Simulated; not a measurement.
**C2H6O2W: a spread of methods and bases**

Aim: run C2H6O2W under a spread of inputs, and see what each costs and gives.

Program: an electronic-structure code, Gaussian basis. Level of theory: the settings change from run to run. These are calculated values, not measurements.

### 1 The molecule

The geometry comes from an earlier relaxation with PBE0-D4 in a triple-zeta def2 set; it is a stationary point, not always the lowest conformer. W takes a core potential in def2 sets; no spin-orbit term is included.

11 atoms, charge 0, spin multiplicity 1.

Atoms are counted from 1 here; the program's logs count them from 0.

Bond lengths: C1–W2 2.109 Å, C1–H6 1.095 Å, C1–H7 1.093 Å, C1–H8 1.096 Å, W2–C3 2.109 Å, W2–O4 1.701 Å, W2–O5 1.701 Å, C3–H9 1.093 Å, C3–H10 1.095 Å, C3–H11 1.095 Å. Angles: W2–C1–H6 109.5°, W2–C1–H7 112.2°, W2–C1–H8 109.4°, H6–C1–H7 108.1°, H6–C1–H8 109.4°, H7–C1–H8 108.1°, C1–W2–C3 112.5°, C1–W2–O4 108.5°, C1–W2–O5 108.6°, C3–W2–O4 108.6°, C3–W2–O5 108.5°, O4–W2–O5 110.2°, W2–C3–H9 112.2°, W2–C3–H10 109.4°, W2–C3–H11 109.5°, H9–C3–H10 108.1°, H9–C3–H11 108.1°, H10–C3–H11 109.3°.

### 2 r2SCANh/def2-mTZVP

Set apart from the defaults: high accuracy, the search for lower states set to off.

in.yaml

```yaml
crystal:
  periodic: [false, false, false]
  atoms:
    - {symbol: C, position_ang: [-1.715176, 0.452076, 0.266411]}
    - {symbol: W, position_ang: [0.182239, 0.413058, -0.653695]}
    - {symbol: C, position_ang: [1.542089, -0.844504, 0.354934]}
    - {symbol: O, position_ang: [-0.001279, -0.155246, -2.246946]}
    - {symbol: O, position_ang: [0.812045, 1.993669, -0.662893]}
    - {symbol: H, position_ang: [-1.617423, 0.824715, 1.291804]}
    - {symbol: H, position_ang: [-2.419001, 1.097637, -0.264614]}
    - {symbol: H, position_ang: [-2.131291, -0.561175, 0.286457]}
    - {symbol: H, position_ang: [2.525303, -0.857350, -0.121659]}
    - {symbol: H, position_ang: [1.667910, -0.493861, 1.385143]}
    - {symbol: H, position_ang: [1.154574, -1.869029, 0.365057]}
basis:
  gaussian: {orbitals: def2-mTZVP}
hamiltonian: {xc: {name: r2SCANh}}
accuracy: high
scf: {lower_state_search: off}
```

Started as:

```sh
dft run in.yaml --threads 4 --pin off --events-out ev --progress --plain --max-ram 10444MiB
```

The log of the run:

```text
Functional definition: r2SCANh
  name "r2SCANh"
  cite "Bursch, Neugebauer, Ehlert & Grimme, J. Chem. Phys. 156, 134105 (2022) doi:10.1063/5.0086040"
  cite "Furness, Kaplan, Ning, Perdew & Sun, J. Phys. Chem. Lett. 11, 8208 (2020) doi:10.1021/acs.jpclett.0c02405"
  cite "Furness, Kaplan, Ning, Perdew & Sun, J. Phys. Chem. Lett. 11, 9248 (2020) doi:10.1021/acs.jpclett.0c03077"
  parent r2scan
  parameter a = 0.1
  parameter k0 = 0.174
  parameter k1 = 0.065
  parameter a1 = 4.9479
  exchange = (1 - a)*r2scan_x(k0 = k0, k1 = k1, a1 = a1) + a*exact_x
  correlation = r2scan_c
these checks for a lower state are left out or cut short: stability, starts, cluster_reference, orbital_swaps, neighbouring_geometries, increment
2879 factors; integrals over basis functions are off by at most 5.9e-9 eV
mean field evaluation 1: about -8069.5711 eV, gradient 1.1e2 eV
mean field evaluation 2: about -7896.0888 eV, gradient 3.1e2 eV
mean field evaluation 4: about -8091.6630 eV, gradient 2.6e1 eV
mean field evaluation 8: about -8092.9364 eV, gradient 5.8e-1 eV
mean field evaluation 16: about -8093.0075 eV, gradient 4.0e-4 eV
mean field -8093.00752448 eV, -297.4125408871 hartree, gradient 4.2e-8 eV, S^2 0.000000; 0 other end points of the search recorded, 0 dependent functions left out
reference -8093.00752556 eV, -297.4125409268 hartree; 24, 24 occupied and 116, 116 virtual orbitals, 2879 factors
Total energy: -8093.00752556 eV, -297.4125409268 hartree
Checks for a lower state left out: stability, starts, cluster_reference, orbital_swaps, neighbouring_geometries, increment
```

Run time: 7.5 s. Hardware: 4 threads of Arm Neoverse V1, shared host; peak memory 0.6 GiB.

### 3 B3LYP/def2-mTZVPP

Set apart from the defaults: charge +1, multiplicity 2.

Changes to in.yaml since step 2:

```diff
@@ -15,5 +15,6 @@
 basis:
-  gaussian: {orbitals: def2-mTZVP}
-hamiltonian: {xc: {name: r2SCANh}}
-accuracy: high
-scf: {lower_state_search: off}
+  gaussian: {orbitals: def2-mTZVPP}
+total_charge: 1
+magnetization: {spin_polarized: true, initial_magnetization: 1}
+hamiltonian: {xc: {name: B3LYP}}
+output: {forces: true}
```

The command is unchanged.

The log of the run, cut to the lines that bear on the results:

```text
Functional definition: B3LYP
  name "B3LYP"
  cite "Stephens, Devlin, Chabalowski & Frisch, J. Phys. Chem. 98, 11623 (1994) doi:10.1021/j100096a001"
  cite "Becke, Phys. Rev. A 38, 3098 (1988) doi:10.1103/PhysRevA.38.3098"
  cite "Lee, Yang & Parr, Phys. Rev. B 37, 785 (1988) doi:10.1103/PhysRevB.37.785"
  cite "Vosko, Wilk & Nusair, Can. J. Phys. 58, 1200 (1980) doi:10.1139/p80-159"
[...]
1486 factors; integrals over basis functions are off by at most 1.2e-3 eV
[...]
mean field -8086.69706414 eV, -297.1806357471 hartree, gradient 3.6e-6 eV, S^2 0.775462; 5 other end points of the search recorded, 0 dependent functions left out
[...]
reference -8086.69732147 eV, -297.1806452039 hartree; 24, 23 occupied and 128, 129 virtual orbitals, 1486 factors
Total energy: -8086.69732147 eV, -297.1806452039 hartree
Atom 0 at    -1.715176     0.452076     0.266411 Å, force    -1.362874     0.005212     0.688330 eV/Å
Atom 1 at     0.182239     0.413058    -0.653695 Å, force    -0.284249    -0.642045     1.016792 eV/Å
Atom 2 at     1.542089    -0.844504     0.354934 Å, force     0.960318    -0.917420     0.754087 eV/Å
Atom 3 at    -0.001279    -0.155246    -2.246946 Å, force     0.029048     0.003227    -0.999429 eV/Å
Atom 4 at     0.812045     1.993669    -0.662893 Å, force     0.352334     0.860646    -0.368003 eV/Å
Atom 5 at    -1.617423     0.824715     1.291804 Å, force     0.390148     0.113509     0.035731 eV/Å
Atom 6 at    -2.419001     1.097637    -0.264614 Å, force     0.185474     0.186320    -0.350210 eV/Å
Atom 7 at    -2.131291    -0.561175     0.286457 Å, force     0.263670    -0.226621    -0.211419 eV/Å
Atom 8 at     2.525303    -0.857350    -0.121659 Å, force     0.011496     0.257475    -0.354923 eV/Å
Atom 9 at     1.667910    -0.493861     1.385143 Å, force    -0.209883     0.349113     0.020443 eV/Å
Atom 10 at     1.154574    -1.869029     0.365057 Å, force    -0.335480     0.010586    -0.231401 eV/Å
Dipole moment:    -0.245603    -0.556768     0.881209 e Å
```

Run time: 13 s. Hardware: 4 threads of Arm Neoverse V1, shared host; peak memory 0.52 GiB.

Largest force 1.527 eV/Å, ⟨S²⟩ 0.775.

### 4 LC-wPBE/def2-TZVP

Options: a grid of angular degree 23.

Changes to in.yaml since step 3:

```diff
@@ -15,6 +15,4 @@
 basis:
-  gaussian: {orbitals: def2-mTZVPP}
-total_charge: 1
-magnetization: {spin_polarized: true, initial_magnetization: 1}
-hamiltonian: {xc: {name: B3LYP}}
+  gaussian: {orbitals: def2-TZVP, final_grid: {core_spheres: 8, valence_spheres: 7, degree: 23}}
+hamiltonian: {xc: {name: LC-wPBE}}
 output: {forces: true}
```

Launched as before.

The log of the run, cut to the lines that bear on the results:

```text
Functional definition: LC-wPBE
  name "LC-wPBE"
  cite "Vydrov & Scuseria, J. Chem. Phys. 125, 234109 (2006) doi:10.1063/1.2409292"
  cite "Heyd & Scuseria, J. Chem. Phys. 120, 7274 (2004) doi:10.1063/1.1668634"
  cite "Ernzerhof & Perdew, J. Chem. Phys. 109, 3313 (1998) doi:10.1063/1.476928"
  cite "Perdew, Burke & Ernzerhof, Phys. Rev. Lett. 77, 3865 (1996) doi:10.1103/PhysRevLett.77.3865"
  parent pbe
[...]
1250 factors; their error is unknown
413 factors; integrals over basis functions are off by at most 1.2e-5 eV
[...]
mean field -8093.89872224 eV, -297.4452918006 hartree, gradient 7.3e-5 eV, S^2 0.000000; 0 other end points of the search recorded, 0 dependent functions left out
[...]
reference -8093.89872225 eV, -297.4452918009 hartree; 24, 24 occupied and 176, 176 virtual orbitals, 1250 factors
Total energy: -8093.89872225 eV, -297.4452918009 hartree
[...]
Atom 1 at     0.182239     0.413058    -0.653695 Å, force     0.153997     0.353123    -0.558693 eV/Å
Atom 2 at     1.542089    -0.844504     0.354934 Å, force    -0.060945     0.032431    -0.010924 eV/Å
Atom 3 at    -0.001279    -0.155246    -2.246946 Å, force     0.062536     0.194628     0.590556 eV/Å
Atom 4 at     0.812045     1.993669    -0.662893 Å, force    -0.231727    -0.579536     0.019165 eV/Å
Atom 5 at    -1.617423     0.824715     1.291804 Å, force    -0.028661    -0.028775    -0.059201 eV/Å
Atom 6 at    -2.419001     1.097637    -0.264614 Å, force     0.050727    -0.041855     0.033316 eV/Å
Atom 7 at    -2.131291    -0.561175     0.286457 Å, force     0.008549     0.071296     0.012974 eV/Å
Atom 8 at     2.525303    -0.857350    -0.121659 Å, force    -0.066888     0.002901     0.027460 eV/Å
Atom 9 at     1.667910    -0.493861     1.385143 Å, force     0.003753    -0.041109    -0.058428 eV/Å
Atom 10 at     1.154574    -1.869029     0.365057 Å, force     0.041630     0.057076     0.013978 eV/Å
Dipole moment:    -0.186810    -0.423830     0.670802 e Å
```

Wall time 2.2 s (4 threads of Arm Neoverse V1, shared host); peak memory 0.32 GiB.

Largest force 0.679 eV/Å, dipole 3.92 D.

### 5 CAM-B3LYP/def2-SVP

Set apart from the defaults: charge +1, multiplicity 2.

Changes to in.yaml since step 4:

```diff
@@ -15,4 +15,6 @@
 basis:
-  gaussian: {orbitals: def2-TZVP, final_grid: {core_spheres: 8, valence_spheres: 7, degree: 23}}
-hamiltonian: {xc: {name: LC-wPBE}}
+  gaussian: {orbitals: def2-SVP}
+total_charge: 1
+magnetization: {spin_polarized: true, initial_magnetization: 1}
+hamiltonian: {xc: {name: CAM-B3LYP}}
 output: {forces: true}
```

Launched as before.

The log of the run, cut to the lines that bear on the results:

```text
Functional definition: CAM-B3LYP
  name "CAM-B3LYP"
  cite "Yanai, Tew & Handy, Chem. Phys. Lett. 393, 51 (2004) doi:10.1016/j.cplett.2004.06.011"
  cite "Iikura, Tsuneda, Yanai & Hirao, J. Chem. Phys. 115, 3540 (2001) doi:10.1063/1.1383587"
  cite "Becke, Phys. Rev. A 38, 3098 (1988) doi:10.1103/PhysRevA.38.3098"
  cite "Lee, Yang & Parr, Phys. Rev. B 37, 785 (1988) doi:10.1103/PhysRevB.37.785"
  cite "Vosko, Wilk & Nusair, Can. J. Phys. 58, 1200 (1980) doi:10.1139/p80-159"
[...]
  # Exact exchange under (alpha + beta erf(omega r))/r, Becke's under what is left of 1/r.
[...]
1175 factors; integrals over basis functions are off by at most 1.3e-3 eV
323 factors; integrals over basis functions are off by at most 2.5e-5 eV
[...]
mean field -8074.44657844 eV, -296.7304387013 hartree, gradient 5.0e-7 eV, S^2 0.794220; 6 other end points of the search recorded, 0 dependent functions left out
[...]
Atom 1 at     0.182239     0.413058    -0.653695 Å, force    -0.073523    -0.164129     0.260289 eV/Å
Atom 2 at     1.542089    -0.844504     0.354934 Å, force     0.579356    -0.559802     0.465095 eV/Å
Atom 3 at    -0.001279    -0.155246    -2.246946 Å, force     0.136480     0.344503     0.060968 eV/Å
Atom 4 at     0.812045     1.993669    -0.662893 Å, force    -0.062462    -0.177907    -0.324794 eV/Å
Atom 5 at    -1.617423     0.824715     1.291804 Å, force     0.432479     0.203850     0.278238 eV/Å
Atom 6 at    -2.419001     1.097637    -0.264614 Å, force     0.021874     0.348793    -0.490362 eV/Å
Atom 7 at    -2.131291    -0.561175     0.286457 Å, force     0.180829    -0.474260    -0.215140 eV/Å
Atom 8 at     2.525303    -0.857350    -0.121659 Å, force     0.249431     0.263032    -0.482220 eV/Å
Atom 9 at     1.667910    -0.493861     1.385143 Å, force    -0.192657     0.446627     0.262279 eV/Å
Atom 10 at     1.154574    -1.869029     0.365057 Å, force    -0.443714    -0.227905    -0.238164 eV/Å
Dipole moment:    -0.257956    -0.584663     0.925404 e Å
```

It took 12 s on 4 threads of Arm Neoverse V1, shared host; peak memory 0.41 GiB.

Largest force 0.930 eV/Å, ⟨S²⟩ 0.794.

### 6 CCSD/def2-TZVP

This run has high accuracy.

Changes to in.yaml since step 5:

```diff
@@ -15,6 +15,5 @@
 basis:
-  gaussian: {orbitals: def2-SVP}
-total_charge: 1
-magnetization: {spin_polarized: true, initial_magnetization: 1}
-hamiltonian: {xc: {name: CAM-B3LYP}}
-output: {forces: true}
+  gaussian: {orbitals: def2-TZVP}
+hamiltonian: {xc: {name: HF}}
+correlation: {method: ccsd}
+accuracy: high
```

Same command.

The log of the run, cut to the lines that bear on the results:

```text
Functional definition: HF
  name "HF"
  cite "Fock, Z. Phys. 61, 126 (1930) doi:10.1007/BF01340294"
  parent pbe
[...]
3701 factors; integrals over basis functions are off by at most 4.9e-9 eV
[...]
mean field -8040.97436231 eV, -295.5003574467 hartree, gradient 3.9e-8 eV, S^2 0.000000; 0 other end points of the search recorded, 0 dependent functions left out
4 core orbitals not correlated: weight in the atoms' cores, before any rotation towards them, 1.000 or more for the frozen orbitals, at most 0.000 for the correlated occupied ones
reference -8040.97436231 eV, -295.5003574467 hartree; 20, 20 occupied and 176, 176 virtual orbitals, 3701 factors
second order -34.81854742 eV of doubles, -0.00000000 eV of singles
cycle   1  -31.74477730 eV  change     3.1e0 eV  update   2.8e-1
[...]
cycle  24  -33.74221103 eV  change   -2.5e-9 eV  update   1.7e-9
Total energy: -8074.71657334 eV, -296.7403608309 hartree
```

Run time: 2.9 min. Hardware: 4 threads of Arm Neoverse V1, shared host; peak memory 7.2 GiB.

T1 0.021.

### 7 wB97X-V/def2-mTZVPP

Options: atoms shaken by 0.15 Å, high accuracy.

in.yaml

```yaml
crystal:
  periodic: [false, false, false]
  atoms:
    - {symbol: C, position_ang: [-1.721327, 0.789519, 0.345816]}
    - {symbol: W, position_ang: [0.117739, 0.376697, -0.623496]}
    - {symbol: C, position_ang: [1.688431, -0.693203, 0.285720]}
    - {symbol: O, position_ang: [-0.106728, -0.165237, -2.068558]}
    - {symbol: O, position_ang: [0.693548, 1.900393, -0.784561]}
    - {symbol: H, position_ang: [-1.803307, 0.673501, 1.211626]}
    - {symbol: H, position_ang: [-2.355277, 1.367575, -0.269959]}
    - {symbol: H, position_ang: [-2.408714, -0.427122, 0.268882]}
    - {symbol: H, position_ang: [2.635022, -0.746021, 0.073227]}
    - {symbol: H, position_ang: [1.454507, -0.287164, 1.324343]}
    - {symbol: H, position_ang: [1.130526, -1.802457, 0.514365]}
basis:
  gaussian: {orbitals: def2-mTZVPP}
hamiltonian: {xc: {name: wB97X-V}}
accuracy: high
output: {forces: true}
```

Launched as before.

The log of the run, cut to the lines that bear on the results:

```text
Functional definition: wB97X-V
  name "wB97X-V"
  cite "Mardirossian & Head-Gordon, Phys. Chem. Chem. Phys. 16, 9904 (2014) doi:10.1039/C3CP54374A"
  cite "Becke, J. Chem. Phys. 107, 8554 (1997) doi:10.1063/1.475007"
  cite "Vydrov & Van Voorhis, J. Chem. Phys. 133, 244103 (2010) doi:10.1063/1.3521275"
[...]
      + integral(e_c_pw_opposite_spin*poly(b97_u_opposite, cos0, cos1)) + vv10(b, c)
3280 factors; integrals over basis functions are off by at most 1.7e-8 eV
507 factors; integrals over basis functions are off by at most 1.9e-9 eV
[...]
mean field -8088.53369326 eV, -297.2481306221 hartree, gradient 5.5e-8 eV, S^2 0.000000; 0 other end points of the search recorded, 0 dependent functions left out
[...]
reference -8088.53369303 eV, -297.2481306138 hartree; 24, 24 occupied and 128, 128 virtual orbitals, 3280 factors
Total energy: -8088.53369303 eV, -297.2481306138 hartree
[...]
Atom 1 at     0.117739     0.376697    -0.623496 Å, force     1.031638     0.454904    11.348110 eV/Å
Atom 2 at     1.688431    -0.693203     0.285720 Å, force    -8.610018    -2.372495     3.669248 eV/Å
Atom 3 at    -0.106728    -0.165237    -2.068558 Å, force    -2.100805    -4.198022   -11.486409 eV/Å
Atom 4 at     0.693548     1.900393    -0.784561 Å, force     1.909235     4.586543    -0.808768 eV/Å
Atom 5 at    -1.803307     0.673501     1.211626 Å, force    -1.105003     0.207011    14.212798 eV/Å
Atom 6 at    -2.355277     1.367575    -0.269959 Å, force    -0.855127     1.211445     0.012054 eV/Å
Atom 7 at    -2.408714    -0.427122     0.268882 Å, force     1.966919     3.013157    -0.592933 eV/Å
Atom 8 at     2.635022    -0.746021     0.073227 Å, force     5.485102    -0.436729    -1.187594 eV/Å
Atom 9 at     1.454507    -0.287164     1.324343 Å, force     1.018482     0.079204    -0.657089 eV/Å
Atom 10 at     1.130526    -1.802457     0.514365 Å, force     1.862028     2.393113    -1.119035 eV/Å
Dipole moment:    -0.130923    -0.410919     0.541510 e Å
```

Run time: 56 s. Hardware: 4 threads of Arm Neoverse V1, shared host; peak memory 1.1 GiB.

Largest force 14.285 eV/Å, dipole 3.33 D.

### 8 PBEsol/def2-SVPD

Set apart from the defaults: multiplicity 3, atoms shaken by 0.15 Å, the search for lower states set to light.

in.yaml

```yaml
crystal:
  periodic: [false, false, false]
  atoms:
    - {symbol: C, position_ang: [-1.651072, 0.486186, 0.398375]}
    - {symbol: W, position_ang: [0.146541, 0.398361, -0.321578]}
    - {symbol: C, position_ang: [1.406744, -1.048765, 0.517201]}
    - {symbol: O, position_ang: [0.118064, -0.274605, -2.318371]}
    - {symbol: O, position_ang: [0.804362, 1.836772, -0.727880]}
    - {symbol: H, position_ang: [-1.622507, 0.766162, 1.213264]}
    - {symbol: H, position_ang: [-2.529173, 0.761426, -0.281607]}
    - {symbol: H, position_ang: [-1.963562, -0.407573, 0.000815]}
    - {symbol: H, position_ang: [2.612800, -0.717982, -0.336120]}
    - {symbol: H, position_ang: [1.548451, -0.461318, 1.244833]}
    - {symbol: H, position_ang: [1.286924, -1.892287, 0.548683]}
basis:
  gaussian: {orbitals: def2-SVPD}
magnetization: {spin_polarized: true, initial_magnetization: 2}
hamiltonian: {xc: {name: PBEsol}}
scf: {lower_state_search: light}
output: {forces: true}
```

Same command.

The log of the run, cut to the lines that bear on the results:

```text
Functional definition: PBEsol
  name "PBEsol"
  cite "Perdew et al., Phys. Rev. Lett. 100, 136406 (2008) doi:10.1103/PhysRevLett.100.136406"
  cite "Perdew, Burke & Ernzerhof, Phys. Rev. Lett. 77, 3865 (1996) doi:10.1103/PhysRevLett.77.3865"
  parent pbesol
[...]
1408 factors; their error is unknown
[...]
mean field -8046.72597419 eV, -295.7117252847 hartree, gradient 7.1e-6 eV, S^2 2.005757; 10 other end points of the search recorded, 0 dependent functions left out
[...]
reference -8046.72603591 eV, -295.7117275530 hartree; 25, 23 occupied and 144, 146 virtual orbitals, 1408 factors
Total energy: -8046.72603591 eV, -295.7117275530 hartree
Atom 0 at    -1.651072     0.486186     0.398375 Å, force    -2.964978    -1.965242   -15.288239 eV/Å
Atom 1 at     0.146541     0.398361    -0.321578 Å, force     1.051816    -5.998788    -4.694896 eV/Å
Atom 2 at     1.406744    -1.048765     0.517201 Å, force     4.149911    14.072015    -9.630389 eV/Å
Atom 3 at     0.118064    -0.274605    -2.318371 Å, force    -0.188768     0.791449     2.658689 eV/Å
Atom 4 at     0.804362     1.836772    -0.727880 Å, force     2.312674     5.477313    -0.990827 eV/Å
Atom 5 at    -1.622507     0.766162     1.213264 Å, force    -0.718495     4.830517    16.000732 eV/Å
Atom 6 at    -2.529173     0.761426    -0.281607 Å, force     0.478914     1.623536     0.833184 eV/Å
Atom 7 at    -1.963562    -0.407573     0.000815 Å, force    -0.424429    -4.427848     0.352988 eV/Å
Atom 8 at     2.612800    -0.717982    -0.336120 Å, force    -3.402701    -1.031926     2.366355 eV/Å
Atom 9 at     1.548451    -0.461318     1.244833 Å, force     1.898081     4.282371     7.391720 eV/Å
Atom 10 at     1.286924    -1.892287     0.548683 Å, force    -2.192025   -17.653398     1.000684 eV/Å
Dipole moment:    -0.280345    -0.225290     0.706516 e Å
```

Wall time 14 s (4 threads of Arm Neoverse V1, shared host); peak memory 0.36 GiB.

Largest force 17.817 eV/Å, dipole 3.81 D, ⟨S²⟩ 2.006.

### 9 LC-wPBE/def2-TZVPD

This run has density fitting with def2-universal-jkfit.

in.yaml

```yaml
crystal:
  periodic: [false, false, false]
  atoms:
    - {symbol: C, position_ang: [-1.715176, 0.452076, 0.266411]}
    - {symbol: W, position_ang: [0.182239, 0.413058, -0.653695]}
    - {symbol: C, position_ang: [1.542089, -0.844504, 0.354934]}
    - {symbol: O, position_ang: [-0.001279, -0.155246, -2.246946]}
    - {symbol: O, position_ang: [0.812045, 1.993669, -0.662893]}
    - {symbol: H, position_ang: [-1.617423, 0.824715, 1.291804]}
    - {symbol: H, position_ang: [-2.419001, 1.097637, -0.264614]}
    - {symbol: H, position_ang: [-2.131291, -0.561175, 0.286457]}
    - {symbol: H, position_ang: [2.525303, -0.857350, -0.121659]}
    - {symbol: H, position_ang: [1.667910, -0.493861, 1.385143]}
    - {symbol: H, position_ang: [1.154574, -1.869029, 0.365057]}
basis:
  gaussian: {orbitals: def2-TZVPD, fitting: {mean_field: def2-universal-jkfit}}
hamiltonian: {xc: {name: LC-wPBE}}
```

Same command.

The log of the run, cut to the lines that bear on the results:

```text
Functional definition: LC-wPBE
  name "LC-wPBE"
  cite "Vydrov & Scuseria, J. Chem. Phys. 125, 234109 (2006) doi:10.1063/1.2409292"
  cite "Heyd & Scuseria, J. Chem. Phys. 120, 7274 (2004) doi:10.1063/1.1668634"
  cite "Ernzerhof & Perdew, J. Chem. Phys. 109, 3313 (1998) doi:10.1063/1.476928"
  cite "Perdew, Burke & Ernzerhof, Phys. Rev. Lett. 77, 3865 (1996) doi:10.1103/PhysRevLett.77.3865"
  parent pbe
[...]
639 factors; integrals over basis functions are off by at most 8.8e-1 eV
639 factors; integrals over basis functions are off by at most 2.5e-4 eV
[...]
mean field -8093.96376822 eV, -297.4476821965 hartree, gradient 5.3e-5 eV, S^2 0.000000; 0 other end points of the search recorded, 0 dependent functions left out
reference -8093.96376823 eV, -297.4476821969 hartree; 24, 24 occupied and 227, 227 virtual orbitals, 639 factors
Total energy: -8093.96376823 eV, -297.4476821969 hartree
```

Wall time 3.3 s (4 threads of Arm Neoverse V1, shared host); peak memory 0.63 GiB.

### 10 All runs side by side

```csv
level,charge,multiplicity,geometry,functions,energy (eV),time
r2SCANh/def2-mTZVP,0,1,relaxed,140,-8093.008,7.5 s
B3LYP/def2-mTZVPP,1,2,relaxed,152,-8086.697,13 s
LC-wPBE/def2-TZVP,0,1,relaxed,200,-8093.899,2.2 s
CAM-B3LYP/def2-SVP,1,2,relaxed,118,-8074.447,12 s
CCSD/def2-TZVP,0,1,relaxed,200,-8074.717,2.9 min
wB97X-V/def2-mTZVPP,0,1,shaken,152,-8088.534,56 s
PBEsol/def2-SVPD,0,3,shaken,169,-8046.726,14 s
LC-wPBE/def2-TZVPD,0,1,relaxed,251,-8093.964,3.3 s
```

### 11 Results

| quantity | value |
| --- | --- |
| runs | 8 |
| quickest | LC-wPBE/def2-TZVP, 2.2 s |
| slowest | CCSD/def2-TZVP, 2.9 min |
| spread of total energies, same state and geometry | 19.2 eV |

CCSD/def2-TZVP took 82 times as long as LC-wPBE/def2-TZVP. The jobs differ in tasks and options as well as level. Total energies at one charge and spin differ by 19 eV between levels, so only differences within one level mean anything. At the PBE0-D4/def2-TZVP geometry and in the same state, runs without warnings or point charges leave forces up to 0.68 eV/Å (LC-wPBE/def2-TZVP), against 14.3 eV/Å where the atoms were moved.
